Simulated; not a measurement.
**FH5OSSi2: single points with varied inputs**

How do the results and run time of FH5OSSi2 respond when the settings are drawn wide?

Program: an electronic-structure code, Gaussian basis. Level of theory: the settings change from run to run. These are calculated values, not measurements.

### Step 1. The geometry

The structure was relaxed beforehand with PBE0-D4 in a triple-zeta def2 set.

SMILES `O[SiH2]S[SiH2]F`, 10 atoms, charge 0, spin multiplicity 1.

Atoms are counted from 1 here; the program's logs count them from 0.

Bond lengths: O1–Si2 1.639 Å, O1–H6 0.959 Å, Si2–S3 2.144 Å, Si2–H7 1.477 Å, Si2–H8 1.483 Å, S3–Si4 2.119 Å, Si4–F5 1.597 Å, Si4–H9 1.478 Å, Si4–H10 1.479 Å. Angles: Si2–O1–H6 118.1°, O1–Si2–S3 112.9°, O1–Si2–H7 105.2°, O1–Si2–H8 112.0°, S3–Si2–H7 110.6°, S3–Si2–H8 104.0°, H7–Si2–H8 112.3°, Si2–S3–Si4 98.0°, S3–Si4–F5 110.7°, S3–Si4–H9 107.7°, S3–Si4–H10 110.8°, F5–Si4–H9 107.6°, F5–Si4–H10 107.2°, H9–Si4–H10 112.8°.

### Step 2. PBE-QIDH/def2-SVPD

This run has charge -1, multiplicity 2, density fitting with def2-universal-jkfit, the search for lower states set to full.

in.yaml reads:

```yaml
crystal:
  periodic: [false, false, false]
  atoms:
    - {symbol: O, position_ang: [-2.061918, 0.680251, -0.160988]}
    - {symbol: Si, position_ang: [-0.897054, 0.017278, -1.104402]}
    - {symbol: S, position_ang: [1.054521, 0.805071, -0.696595]}
    - {symbol: Si, position_ang: [1.451776, -0.288751, 1.073944]}
    - {symbol: F, position_ang: [2.103867, -1.705028, 0.729162]}
    - {symbol: H, position_ang: [-2.156326, 1.634192, -0.164533]}
    - {symbol: H, position_ang: [-0.942724, -1.430935, -0.815334]}
    - {symbol: H, position_ang: [-1.110541, 0.311584, -2.541968]}
    - {symbol: H, position_ang: [2.439213, 0.478055, 1.862740]}
    - {symbol: H, position_ang: [0.202284, -0.552818, 1.820773]}
basis:
  gaussian: {orbitals: def2-SVPD, fitting: {mean_field: def2-universal-jkfit}}
total_charge: -1
magnetization: {spin_polarized: true, initial_magnetization: 1}
hamiltonian: {xc: {name: PBE-QIDH}}
scf: {lower_state_search: full}
output: {forces: true}
```

Command:

```sh
$ dft run in.yaml --threads 4 --pin off --events-out ev --progress --plain --max-ram 10444MiB
```

Standard output (excerpt; [...] marks lines left out):

```text
Functional definition: PBE-QIDH
  name "PBE-QIDH"
  cite "Brémond, Sancho-García, Pérez-Jiménez & Adamo, J. Chem. Phys. 141, 031101 (2014) doi:10.1063/1.4890314"
  cite "Perdew, Burke & Ernzerhof, Phys. Rev. Lett. 77, 3865 (1996) doi:10.1103/PhysRevLett.77.3865"
[...]
628 factors; integrals over basis functions are off by at most 3.3e-1 eV
[...]
mean field -31395.23933982 eV, -1153.7537652808 hartree, gradient 8.8e-6 eV, S^2 0.751500; 12 other end points of the search recorded, 0 dependent functions left out
17 core orbitals not correlated: weight in the atoms' cores, before any rotation towards them, 1.000 or more for the frozen orbitals, at most 0.000 for the correlated occupied ones
reference -31395.23935804 eV, -1153.7537659503 hartree; 17, 16 occupied and 127, 128 virtual orbitals, 628 factors
second order -23.45201196 eV of doubles, -0.00000000 eV of singles
[...]
Total energy: -31403.05669536 eV, -1154.0410477981 hartree
Atom 0 at    -2.061918     0.680251    -0.160988 Å, force    -0.872467    -0.600811     0.874165 eV/Å
Atom 1 at    -0.897054     0.017278    -1.104402 Å, force     0.109262     0.257267    -0.763983 eV/Å
Atom 2 at     1.054521     0.805071    -0.696595 Å, force     0.420041     0.085495     0.282260 eV/Å
Atom 3 at     1.451776    -0.288751     1.073944 Å, force    -0.898395     1.642638    -0.213779 eV/Å
Atom 4 at     2.103867    -1.705028     0.729162 Å, force     0.810202    -1.713102    -0.070632 eV/Å
Atom 5 at    -2.156326     1.634192    -0.164533 Å, force     0.024413     0.628860    -0.257940 eV/Å
Atom 6 at    -0.942724    -1.430935    -0.815334 Å, force     0.068134    -0.091263     0.013291 eV/Å
Atom 7 at    -1.110541     0.311584    -2.541968 Å, force     0.095594    -0.149199    -0.043311 eV/Å
Atom 8 at     2.439213     0.478055     1.862740 Å, force     0.157738    -0.061466     0.067185 eV/Å
Atom 9 at     0.202284    -0.552818     1.820773 Å, force     0.085477     0.001582     0.112745 eV/Å
Dipole moment:     0.639272    -0.687558     0.526671 e Å
```

It took 38 s on 4 threads of Arm Neoverse V1, shared host; peak memory 0.54 GiB.

Largest force 1.896 eV/Å, ⟨S²⟩ 0.752.

### Step 3. r2SCAN/def2-mTZVPP

in.yaml, as its differences from that of step 2:

```diff
@@ -14,7 +14,3 @@
 basis:
-  gaussian: {orbitals: def2-SVPD, fitting: {mean_field: def2-universal-jkfit}}
-total_charge: -1
-magnetization: {spin_polarized: true, initial_magnetization: 1}
-hamiltonian: {xc: {name: PBE-QIDH}}
-scf: {lower_state_search: full}
-output: {forces: true}
+  gaussian: {orbitals: def2-mTZVPP}
+hamiltonian: {xc: {name: r2SCAN}}
```

The command is unchanged.

Standard output:

```text
Functional definition: r2SCAN
  name "r2SCAN"
  cite "Furness, Kaplan, Ning, Perdew & Sun, J. Phys. Chem. Lett. 11, 8208 (2020) doi:10.1021/acs.jpclett.0c02405"
  cite "Furness, Kaplan, Ning, Perdew & Sun, J. Phys. Chem. Lett. 11, 9248 (2020) doi:10.1021/acs.jpclett.0c03077"
  parent r2scan
  parameter k0 = 0.174
  parameter k1 = 0.065
  parameter a1 = 4.9479
  exchange = r2scan_x(k0 = k0, k1 = k1, a1 = a1)
  correlation = r2scan_c
1329 factors; their error is unknown
mean field evaluation 1: about -31432.3844 eV, gradient 6.4e1 eV
mean field evaluation 2: about -31411.5784 eV, gradient 1.2e2 eV
mean field evaluation 4: about -31438.6411 eV, gradient 6.6e0 eV
mean field evaluation 8: about -31438.7360 eV, gradient 1.7e-1 eV
mean field evaluation 16: about -31438.7070 eV, gradient 1.2e-4 eV
mean field -31438.70700381 eV, -1155.3511724691 hartree, gradient 2.9e-5 eV, S^2 0.000000; 0 other end points of the search recorded, 0 dependent functions left out
reference -31438.70701611 eV, -1155.3511729212 hartree; 33, 33 occupied and 121, 121 virtual orbitals, 1329 factors
Total energy: -31438.70701611 eV, -1155.3511729212 hartree
```

It took 3 s on 4 threads of Arm Neoverse V1, shared host.

### Step 4. BLYP/def2-SVP

This run has charge +1, multiplicity 2, relativity set to none.

in.yaml, as its differences from that of step 3:

```diff
@@ -14,3 +14,5 @@
 basis:
-  gaussian: {orbitals: def2-mTZVPP}
-hamiltonian: {xc: {name: r2SCAN}}
+  gaussian: {orbitals: def2-SVP}
+total_charge: 1
+magnetization: {spin_polarized: true, initial_magnetization: 1}
+hamiltonian: {xc: {name: BLYP}, pseudopotentials: {relativity: none}}
```

Same command.

Standard output (excerpt; [...] marks lines left out):

```text
Functional definition: BLYP
  name "BLYP"
  cite "Becke, Phys. Rev. A 38, 3098 (1988) doi:10.1103/PhysRevA.38.3098"
  cite "Lee, Yang & Parr, Phys. Rev. B 37, 785 (1988) doi:10.1103/PhysRevB.37.785"
[...]
1178 factors; their error is unknown
[...]
mean field -31416.75829844 eV, -1154.5445724240 hartree, gradient 1.8e-5 eV, S^2 0.752231; 8 other end points of the search recorded, 0 dependent functions left out
reference -31416.75862841 eV, -1154.5445845502 hartree; 33, 32 occupied and 74, 75 virtual orbitals, 1178 factors
Total energy: -31416.75862841 eV, -1154.5445845502 hartree
```

Run time: 4.9 s. Hardware: 4 threads of Arm Neoverse V1, shared host; peak memory 0.26 GiB.

⟨S²⟩ 0.752.

### Step 5. B2GP-PLYP/def2-TZVPP

Set apart from the defaults: atoms shaken by 0.08 Å, a grid of angular degree 11.

in.yaml reads:

```yaml
crystal:
  periodic: [false, false, false]
  atoms:
    - {symbol: O, position_ang: [-2.269161, 0.567821, -0.206214]}
    - {symbol: Si, position_ang: [-0.855811, 0.005312, -1.146782]}
    - {symbol: S, position_ang: [1.106733, 0.886695, -0.669972]}
    - {symbol: Si, position_ang: [1.347878, -0.269988, 0.960956]}
    - {symbol: F, position_ang: [2.141028, -1.720100, 0.742702]}
    - {symbol: H, position_ang: [-2.260814, 1.572861, -0.041705]}
    - {symbol: H, position_ang: [-0.971388, -1.479376, -0.839543]}
    - {symbol: H, position_ang: [-1.139861, 0.393159, -2.563463]}
    - {symbol: H, position_ang: [2.320944, 0.645151, 1.897863]}
    - {symbol: H, position_ang: [0.147752, -0.585542, 1.851494]}
basis:
  gaussian: {orbitals: def2-TZVPP, final_grid: {core_spheres: 5, valence_spheres: 4, degree: 11}}
hamiltonian: {xc: {name: B2GP-PLYP}}
```

Same command.

Standard output (excerpt; [...] marks lines left out):

```text
Functional definition: B2GP-PLYP
  name "B2GP-PLYP"
  cite "Karton, Tarnopolsky, Lamère, Schatz & Martin, J. Phys. Chem. A 112, 12868 (2008) doi:10.1021/jp801805p"
  cite "Becke, Phys. Rev. A 38, 3098 (1988) doi:10.1103/PhysRevA.38.3098"
  cite "Lee, Yang & Parr, Phys. Rev. B 37, 785 (1988) doi:10.1103/PhysRevB.37.785"
[...]
1524 factors; integrals over basis functions are off by at most 7.9e-4 eV
[...]
mean field -31415.28971108 eV, -1154.4906028339 hartree, gradient 5.2e-6 eV, S^2 0.000000; 0 other end points of the search recorded, 0 dependent functions left out
17 core orbitals not correlated: weight in the atoms' cores, before any rotation towards them, 1.000 or more for the frozen orbitals, at most 0.000 for the correlated occupied ones
reference -31415.28984419 eV, -1154.4906077259 hartree; 16, 16 occupied and 225, 225 virtual orbitals, 1524 factors
second order -28.91887698 eV of doubles, -0.00000000 eV of singles
Total energy: -31425.70063991 eV, -1154.8731974116 hartree
```

Run time: 4 s. Hardware: 4 threads of Arm Neoverse V1, shared host; peak memory 0.66 GiB.

### Step 6. B2GP-PLYP/def2-TZVPD

in.yaml reads:

```yaml
crystal:
  periodic: [false, false, false]
  atoms:
    - {symbol: O, position_ang: [-2.061918, 0.680251, -0.160988]}
    - {symbol: Si, position_ang: [-0.897054, 0.017278, -1.104402]}
    - {symbol: S, position_ang: [1.054521, 0.805071, -0.696595]}
    - {symbol: Si, position_ang: [1.451776, -0.288751, 1.073944]}
    - {symbol: F, position_ang: [2.103867, -1.705028, 0.729162]}
    - {symbol: H, position_ang: [-2.156326, 1.634192, -0.164533]}
    - {symbol: H, position_ang: [-0.942724, -1.430935, -0.815334]}
    - {symbol: H, position_ang: [-1.110541, 0.311584, -2.541968]}
    - {symbol: H, position_ang: [2.439213, 0.478055, 1.862740]}
    - {symbol: H, position_ang: [0.202284, -0.552818, 1.820773]}
basis:
  gaussian: {orbitals: def2-TZVPD}
hamiltonian: {xc: {name: B2GP-PLYP}}
output: {forces: true}
```

The command is unchanged.

Standard output (excerpt; [...] marks lines left out):

```text
Functional definition: B2GP-PLYP
  name "B2GP-PLYP"
  cite "Karton, Tarnopolsky, Lamère, Schatz & Martin, J. Phys. Chem. A 112, 12868 (2008) doi:10.1021/jp801805p"
  cite "Becke, Phys. Rev. A 38, 3098 (1988) doi:10.1103/PhysRevA.38.3098"
  cite "Lee, Yang & Parr, Phys. Rev. B 37, 785 (1988) doi:10.1103/PhysRevB.37.785"
[...]
1689 factors; integrals over basis functions are off by at most 1.1e-3 eV
[...]
mean field -31416.52342145 eV, -1154.5359408538 hartree, gradient 9.4e-7 eV, S^2 0.000000; 0 other end points of the search recorded, 0 dependent functions left out
17 core orbitals not correlated: weight in the atoms' cores, before any rotation towards them, 1.000 or more for the frozen orbitals, at most 0.000 for the correlated occupied ones
reference -31416.52357678 eV, -1154.5359465622 hartree; 16, 16 occupied and 224, 224 virtual orbitals, 1689 factors
[...]
Atom 0 at    -2.061918     0.680251    -0.160988 Å, force    -0.025372    -0.002373     0.017370 eV/Å
Atom 1 at    -0.897054     0.017278    -1.104402 Å, force    -0.037142    -0.184376    -0.252067 eV/Å
Atom 2 at     1.054521     0.805071    -0.696595 Å, force     0.010988     0.010739    -0.014149 eV/Å
Atom 3 at     1.451776    -0.288751     1.073944 Å, force     0.027905     0.075159     0.277012 eV/Å
Atom 4 at     2.103867    -1.705028     0.729162 Å, force     0.003911    -0.013385    -0.005973 eV/Å
Atom 5 at    -2.156326     1.634192    -0.164533 Å, force    -0.034364     0.055866     0.021772 eV/Å
Atom 6 at    -0.942724    -1.430935    -0.815334 Å, force     0.002354     0.175250    -0.034727 eV/Å
Atom 7 at    -1.110541     0.311584    -2.541968 Å, force     0.013870    -0.040282     0.179009 eV/Å
Atom 8 at     2.439213     0.478055     1.862740 Å, force    -0.123711    -0.104414    -0.094513 eV/Å
Atom 9 at     0.202284    -0.552818     1.820773 Å, force     0.161561     0.027816    -0.093734 eV/Å
Dipole moment:    -0.214597     0.352197     0.024155 e Å
```

Run time: 20 s. Hardware: 4 threads of Arm Neoverse V1, shared host; peak memory 0.92 GiB.

Largest force 0.315 eV/Å, dipole 1.98 D.

### Step 7. LC-wPBE/def2-TZVP

Set apart from the defaults: the search for lower states set to off.

in.yaml, as its differences from that of step 6:

```diff
@@ -14,4 +14,5 @@
 basis:
-  gaussian: {orbitals: def2-TZVPD}
-hamiltonian: {xc: {name: B2GP-PLYP}}
+  gaussian: {orbitals: def2-TZVP}
+hamiltonian: {xc: {name: LC-wPBE}}
+scf: {lower_state_search: off}
 output: {forces: true}
```

Launched as before.

Standard output (excerpt; [...] marks lines left out):

```text
Functional definition: LC-wPBE
  name "LC-wPBE"
  cite "Vydrov & Scuseria, J. Chem. Phys. 125, 234109 (2006) doi:10.1063/1.2409292"
  cite "Heyd & Scuseria, J. Chem. Phys. 120, 7274 (2004) doi:10.1063/1.1668634"
  cite "Ernzerhof & Perdew, J. Chem. Phys. 109, 3313 (1998) doi:10.1063/1.476928"
  cite "Perdew, Burke & Ernzerhof, Phys. Rev. Lett. 77, 3865 (1996) doi:10.1103/PhysRevLett.77.3865"
  parent pbe
[...]
1292 factors; their error is unknown
450 factors; integrals over basis functions are off by at most 1.6e-5 eV
[...]
mean field -31432.89434084 eV, -1155.1375610447 hartree, gradient 6.7e-6 eV, S^2 0.000000; 0 other end points of the search recorded, 0 dependent functions left out
[...]
reference -31432.89434084 eV, -1155.1375610450 hartree; 33, 33 occupied and 170, 170 virtual orbitals, 1292 factors
Total energy: -31432.89434084 eV, -1155.1375610450 hartree
[...]
Atom 1 at    -0.897054     0.017278    -1.104402 Å, force     0.135688    -0.015573    -0.014086 eV/Å
Atom 2 at     1.054521     0.805071    -0.696595 Å, force    -0.167300    -0.196768     0.150147 eV/Å
Atom 3 at     1.451776    -0.288751     1.073944 Å, force    -0.060536     0.209806    -0.053408 eV/Å
Atom 4 at     2.103867    -1.705028     0.729162 Å, force     0.026625    -0.063287    -0.025983 eV/Å
Atom 5 at    -2.156326     1.634192    -0.164533 Å, force    -0.029727     0.012027     0.024783 eV/Å
Atom 6 at    -0.942724    -1.430935    -0.815334 Å, force     0.022463     0.075419    -0.023015 eV/Å
Atom 7 at    -1.110541     0.311584    -2.541968 Å, force    -0.001397    -0.015858     0.088761 eV/Å
Atom 8 at     2.439213     0.478055     1.862740 Å, force    -0.059675    -0.047543    -0.041447 eV/Å
Atom 9 at     0.202284    -0.552818     1.820773 Å, force     0.065692     0.019310    -0.051547 eV/Å
Dipole moment:    -0.224469     0.360385     0.033148 e Å
Checks for a lower state left out: stability, starts, cluster_reference, orbital_swaps, neighbouring_geometries, increment
```

Wall time 2.1 s (4 threads of Arm Neoverse V1, shared host); peak memory 0.33 GiB.

Largest force 0.299 eV/Å, dipole 2.05 D.

### Step 8. B3LYP5/6-31G

Set apart from the defaults: charge -1, multiplicity 2, coordinates scaled by 1.05.

in.yaml reads:

```yaml
crystal:
  periodic: [false, false, false]
  atoms:
    - {symbol: O, position_ang: [-2.165014, 0.714264, -0.169037]}
    - {symbol: Si, position_ang: [-0.941906, 0.018142, -1.159622]}
    - {symbol: S, position_ang: [1.107247, 0.845325, -0.731424]}
    - {symbol: Si, position_ang: [1.524365, -0.303188, 1.127641]}
    - {symbol: F, position_ang: [2.209061, -1.790279, 0.765621]}
    - {symbol: H, position_ang: [-2.264142, 1.715901, -0.172760]}
    - {symbol: H, position_ang: [-0.989860, -1.502481, -0.856101]}
    - {symbol: H, position_ang: [-1.166068, 0.327163, -2.669067]}
    - {symbol: H, position_ang: [2.561174, 0.501957, 1.955877]}
    - {symbol: H, position_ang: [0.212398, -0.580458, 1.911812]}
basis:
  gaussian: {orbitals: 6-31G}
total_charge: -1
magnetization: {spin_polarized: true, initial_magnetization: 1}
hamiltonian: {xc: {name: B3LYP5}}
```

Same command.

Standard output (excerpt; [...] marks lines left out):

```text
Functional definition: B3LYP5
  name "B3LYP5"
  cite "Stephens, Devlin, Chabalowski & Frisch, J. Phys. Chem. 98, 11623 (1994) doi:10.1021/j100096a001"
  cite "Becke, Phys. Rev. A 38, 3098 (1988) doi:10.1103/PhysRevA.38.3098"
  cite "Lee, Yang & Parr, Phys. Rev. B 37, 785 (1988) doi:10.1103/PhysRevB.37.785"
  cite "Vosko, Wilk & Nusair, Can. J. Phys. 58, 1200 (1980) doi:10.1139/p80-159"
[...]
730 factors; integrals over basis functions are off by at most 2.6e-4 eV
[...]
mean field -31427.14211745 eV, -1154.9261707344 hartree, gradient 2.1e-5 eV, S^2 0.752372; 9 other end points of the search recorded, 0 dependent functions left out
reference -31427.14239602 eV, -1154.9261809713 hartree; 34, 33 occupied and 33, 34 virtual orbitals, 730 factors
Total energy: -31427.14239602 eV, -1154.9261809713 hartree
```

Run time: 4.2 s. Hardware: 4 threads of Arm Neoverse V1, shared host.

⟨S²⟩ 0.752.

### Step 9. PBE0/cc-pVDZ

Options: multiplicity 3, atoms shaken by 0.08 Å, density fitting with cc-pVTZ-jkfit.

in.yaml reads:

```yaml
crystal:
  periodic: [false, false, false]
  atoms:
    - {symbol: O, position_ang: [-2.151988, 0.712798, -0.375878]}
    - {symbol: Si, position_ang: [-0.755927, 0.044084, -1.173119]}
    - {symbol: S, position_ang: [0.944634, 0.678974, -0.660100]}
    - {symbol: Si, position_ang: [1.325038, -0.361011, 1.087585]}
    - {symbol: F, position_ang: [2.177212, -1.665683, 0.629224]}
    - {symbol: H, position_ang: [-2.172397, 1.611245, -0.165992]}
    - {symbol: H, position_ang: [-0.944654, -1.460414, -0.841030]}
    - {symbol: H, position_ang: [-1.088967, 0.217744, -2.652442]}
    - {symbol: H, position_ang: [2.434229, 0.373640, 1.823043]}
    - {symbol: H, position_ang: [0.333228, -0.569680, 1.851205]}
basis:
  gaussian: {orbitals: cc-pVDZ, fitting: {mean_field: cc-pVTZ-jkfit}}
magnetization: {spin_polarized: true, initial_magnetization: 2}
hamiltonian: {xc: {name: PBE0}}
```

The command is unchanged.

Standard output (excerpt; [...] marks lines left out):

```text
Functional definition: PBE0
  name "PBE0"
  cite "Adamo & Barone, J. Chem. Phys. 110, 6158 (1999) doi:10.1063/1.478522"
  cite "Perdew, Burke & Ernzerhof, Phys. Rev. Lett. 77, 3865 (1996) doi:10.1103/PhysRevLett.77.3865"
  parent pbe
[...]
671 factors; integrals over basis functions are off by at most 1.6e-1 eV
[...]
mean field -31416.26826676 eV, -1154.5265640921 hartree, gradient 2.2e-5 eV, S^2 2.006417; 6 other end points of the search recorded, 0 dependent functions left out
reference -31416.26829785 eV, -1154.5265652343 hartree; 34, 32 occupied and 73, 75 virtual orbitals, 671 factors
Total energy: -31416.26829785 eV, -1154.5265652343 hartree
```

Wall time 5 s (4 threads of Arm Neoverse V1, shared host); peak memory 0.31 GiB.

⟨S²⟩ 2.006.

### Step 10. B2PLYP/x2c-TZVPPall

Set apart from the defaults: high accuracy.

in.yaml reads:

```yaml
crystal:
  periodic: [false, false, false]
  atoms:
    - {symbol: O, position_ang: [-2.061918, 0.680251, -0.160988]}
    - {symbol: Si, position_ang: [-0.897054, 0.017278, -1.104402]}
    - {symbol: S, position_ang: [1.054521, 0.805071, -0.696595]}
    - {symbol: Si, position_ang: [1.451776, -0.288751, 1.073944]}
    - {symbol: F, position_ang: [2.103867, -1.705028, 0.729162]}
    - {symbol: H, position_ang: [-2.156326, 1.634192, -0.164533]}
    - {symbol: H, position_ang: [-0.942724, -1.430935, -0.815334]}
    - {symbol: H, position_ang: [-1.110541, 0.311584, -2.541968]}
    - {symbol: H, position_ang: [2.439213, 0.478055, 1.862740]}
    - {symbol: H, position_ang: [0.202284, -0.552818, 1.820773]}
basis:
  gaussian: {orbitals: x2c-TZVPPall}
hamiltonian: {xc: {name: B2PLYP}}
accuracy: high
```

Launched as before.

Standard output (excerpt; [...] marks lines left out):

```text
Functional definition: B2PLYP
  name "B2PLYP"
  cite "Grimme, J. Chem. Phys. 124, 034108 (2006) doi:10.1063/1.2148954"
  cite "Becke, Phys. Rev. A 38, 3098 (1988) doi:10.1103/PhysRevA.38.3098"
  cite "Lee, Yang & Parr, Phys. Rev. B 37, 785 (1988) doi:10.1103/PhysRevB.37.785"
[...]
4446 factors; integrals over basis functions are off by at most 2.7e-8 eV
[...]
mean field -31489.25990837 eV, -1157.2089574455 hartree, gradient 3.3e-8 eV, S^2 0.000000; 0 other end points of the search recorded, 0 dependent functions left out
17 core orbitals not correlated: weight in the atoms' cores, before any rotation towards them, 1.000 or more for the frozen orbitals, at most 0.000 for the correlated occupied ones
reference -31489.25993865 eV, -1157.2089585584 hartree; 16, 16 occupied and 225, 225 virtual orbitals, 4446 factors
second order -29.90956638 eV of doubles, -0.00000000 eV of singles
Total energy: -31497.33552157 eV, -1157.5057307569 hartree
Relativity: scalar
```

Wall time 21 s (4 threads of Arm Neoverse V1, shared host); peak memory 1.9 GiB.

### Step 11. All runs side by side

| level | charge | multiplicity | geometry | functions | energy (eV) | time |
| --- | --- | --- | --- | --- | --- | --- |
| PBE-QIDH/def2-SVPD | -1 | 2 | relaxed | 161 | -31403.057 | 38 s |
| r2SCAN/def2-mTZVPP | 0 | 1 | relaxed | 154 | -31438.707 | 3 s |
| BLYP/def2-SVP | 1 | 2 | relaxed | 107 | -31416.759 | 4.9 s |
| B2GP-PLYP/def2-TZVPP | 0 | 1 | shaken | 258 | -31425.701 | 4 s |
| B2GP-PLYP/def2-TZVPD | 0 | 1 | relaxed | 257 | -31426.621 | 20 s |
| LC-wPBE/def2-TZVP | 0 | 1 | relaxed | 203 | -31432.894 | 2.1 s |
| B3LYP5/6-31G | -1 | 2 | scaled | 67 | -31427.142 | 4.2 s |
| PBE0/cc-pVDZ | 0 | 3 | shaken | 107 | -31416.268 | 5 s |
| B2PLYP/x2c-TZVPPall | 0 | 1 | relaxed | 258 | -31497.336 | 21 s |

### Step 12. What came out

| quantity | value |
| --- | --- |
| runs | 9 |
| quickest | LC-wPBE/def2-TZVP, 2.1 s |
| slowest | PBE-QIDH/def2-SVPD, 38 s |
| spread of total energies, same state and geometry | 70.7 eV |
| dipole, same state and geometry | 1.98 to 2.05 D |

In words: PBE-QIDH/def2-SVPD took 18 times as long as LC-wPBE/def2-TZVP. The jobs differ in tasks and options as well as level. The totals spread over 71 eV; they can't be compared across methods or bases. Some of these runs are scalar-relativistic and others not, which shifts the totals of all-electron atoms past neon by eV; core potentials, where a basis has them, take the core out of the total altogether. At the PBE0-D4/def2-TZVP geometry and in the same state, runs without warnings or point charges leave forces up to 0.31 eV/Å (B2GP-PLYP/def2-TZVPD).
